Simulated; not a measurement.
# Molecular dynamics of Na$_{3}$Li$_{3}$Fe$_{2}$P$_{2}$C$_{2}$O$_{14}$

input.yaml

```yaml
accuracy: low
crystal:
  lattice:
    - [5.057374, 0.0, 0.0]
    - [0.070527, 6.78529, 0.0]
    - [0.427685, 0.124178, 8.657767]
  atoms:
    - { symbol: Na, position: [0.746978, 0.995413, 0.738893] }
    - { symbol: Na, position: [0.747085, 0.502719, 0.739083] }
    - { symbol: Na, position: [0.254472, 0.499805, 0.258478] }
    - { symbol: Li, position: [0.241159, 0.763043, 0.90809] }
    - { symbol: Li, position: [0.243651, 0.022167, 0.277679] }
    - { symbol: Li, position: [0.753425, 0.232811, 0.09558] }
    - { symbol: Fe, position: [0.226674, 0.248496, 0.648962], spin: 2.5 }
    - { symbol: Fe, position: [0.784634, 0.757873, 0.345667], spin: 2.5 }
    - { symbol: P, position: [0.292203, 0.754726, 0.589676] }
    - { symbol: P, position: [0.718678, 0.247479, 0.402731] }
    - { symbol: C, position: [0.274738, 0.238428, 0.957733] }
    - { symbol: C, position: [0.710881, 0.753196, 0.048682] }
    - { symbol: O, position: [0.637624, 0.746025, 0.908524] }
    - { symbol: O, position: [0.028598, 0.244177, 0.921757] }
    - { symbol: O, position: [0.459181, 0.24875, 0.84655] }
    - { symbol: O, position: [0.212036, 0.930014, 0.697644] }
    - { symbol: O, position: [0.207214, 0.566041, 0.682137] }
    - { symbol: O, position: [0.599606, 0.751871, 0.561135] }
    - { symbol: O, position: [0.844136, 0.250944, 0.562519] }
    - { symbol: O, position: [0.166248, 0.772064, 0.430351] }
    - { symbol: O, position: [0.411593, 0.224086, 0.430447] }
    - { symbol: O, position: [0.776007, 0.437077, 0.305261] }
    - { symbol: O, position: [0.829816, 0.074662, 0.301585] }
    - { symbol: O, position: [0.529554, 0.767203, 0.160644] }
    - { symbol: O, position: [0.959184, 0.747722, 0.081274] }
    - { symbol: O, position: [0.344627, 0.223209, 0.098919] }
magnetization:
  spin_polarized: true
basis:
  ecutwfc: 420.0
kpoints:
  mp_grid: { grid: [2, 2, 1] }
hamiltonian:
  xc: pbe
scf:
  occupations: { method: fermi_dirac, width: 0.05 }
  lower_state_search: "off"
  max_iter: 85
md:
  timestep: 1.5
  n_steps: 100
  ensemble: nvt_langevin
  temperature: 1500.0
  initial_velocities: maxwell_boltzmann
  seed: 439530
  friction: 1.0
```

Command:

```bash
$ dft run input.yaml --threads 2 --pin off --max-ram 5120MiB --backend cpu --events-out ev --progress --plain --runs-dir out
```

It starts from an unrelaxed structure (largest force component 0.36 eV/Å).

Output, in part (step lines):

```
md step     0: t =     0.00 fs  T =  1442.3 K  F+E_penalty+E_count = -24005.17533578 eV  E_kin = 4.847250 eV  (33 SCF iters)
md step     1: t =     1.50 fs  T =  1284.6 K  F+E_penalty+E_count = -24005.12294780 eV  E_kin = 4.317222 eV  (18 SCF iters)
md step     2: t =     3.00 fs  T =  1522.9 K  F+E_penalty+E_count = -24004.98447174 eV  E_kin = 5.118162 eV  (16 SCF iters)
md step     3: t =     4.50 fs  T =  1949.5 K  F+E_penalty+E_count = -24004.77259077 eV  E_kin = 6.551931 eV  (17 SCF iters)
md step     4: t =     6.00 fs  T =  1629.4 K  F+E_penalty+E_count = -24004.50908103 eV  E_kin = 5.475946 eV  (19 SCF iters)
md step     5: t =     7.50 fs  T =  1700.7 K  F+E_penalty+E_count = -24004.25369266 eV  E_kin = 5.715600 eV  (16 SCF iters)
md step     6: t =     9.00 fs  T =  1103.3 K  F+E_penalty+E_count = -24003.89297603 eV  E_kin = 3.707850 eV  (15 SCF iters)
md step     7: t =    10.50 fs  T =  1312.0 K  F+E_penalty+E_count = -24003.78236754 eV  E_kin = 4.409448 eV  (16 SCF iters)
[... lines left out ...]
```

The steps, from the saved trajectory:

```csv
time (fs),T (K),potential energy less start (eV)
0,1442,0.000
4.5,1950,0.403
9,1103,1.282
13.5,1470,1.449
18,2189,1.332
22.5,1596,1.244
27,1434,1.946
31.5,1411,1.999
36,1575,2.524
40.5,1356,2.435
45,1336,2.161
49.5,1752,1.707
54,1797,1.934
58.5,1896,2.183
63,1475,2.604
67.5,1653,3.004
72,1259,2.535
76.5,1539,2.341
81,1649,2.473
85.5,1235,2.717
90,1476,2.478
94.5,1771,2.685
99,1580,2.772
103.5,1703,2.326
108,1557,2.967
112.5,1542,2.843
117,1626,3.203
121.5,1344,3.046
126,1380,2.827
130.5,1175,2.387
135,1236,2.340
139.5,1334,2.296
144,1876,2.778
148.5,1241,3.164
```

The run went to its last step. A run of 0.15 ps of so small a system gives no equilibrium averages. No Hubbard correction was used and the magnetic state wasn't searched. The friction is so strong that the motion is overdamped, so the time scale means little. Limits of this set-up: coarse k mesh, low accuracy level.

Mean squared displacements from the first frame to the last, about the centre of mass: Na 0.07 Å², Li 0.08 Å², Fe 0.00 Å², P 0.03 Å², C 0.01 Å², O 0.03 Å².

Last frame:

```xyz
26
Lattice="5.0574 0.0000 0.0000 0.0705 6.7853 0.0000 0.4277 0.1242 8.6578" Properties=species:S:1:pos:R:3
Na 3.950 6.782 6.241
Na 4.008 3.431 6.412
Na 1.329 2.969 2.091
Li 1.432 4.823 7.864
Li 1.221 0.252 2.408
Li 3.989 1.493 0.848
Fe 1.376 1.649 5.574
Fe 4.100 5.085 2.902
P 1.845 5.107 5.125
P 3.816 1.808 3.333
C 1.734 1.686 8.362
C 3.691 5.125 0.369
O 3.824 5.255 7.901
O 0.536 1.610 7.985
O 2.820 1.723 7.383
O 1.331 6.153 6.241
O 1.369 3.870 6.013
O 3.312 5.141 4.870
O 4.557 1.829 4.623
O 1.041 5.218 3.752
O 2.297 1.361 3.755
O 3.960 3.031 2.461
O 4.311 0.479 2.498
O 2.809 5.222 1.389
O 4.936 5.181 0.724
O 1.734 1.428 0.867
```

Run time: 29 min on 2 threads of Arm Neoverse V2 (shared host), peak memory 1.3 GiB.
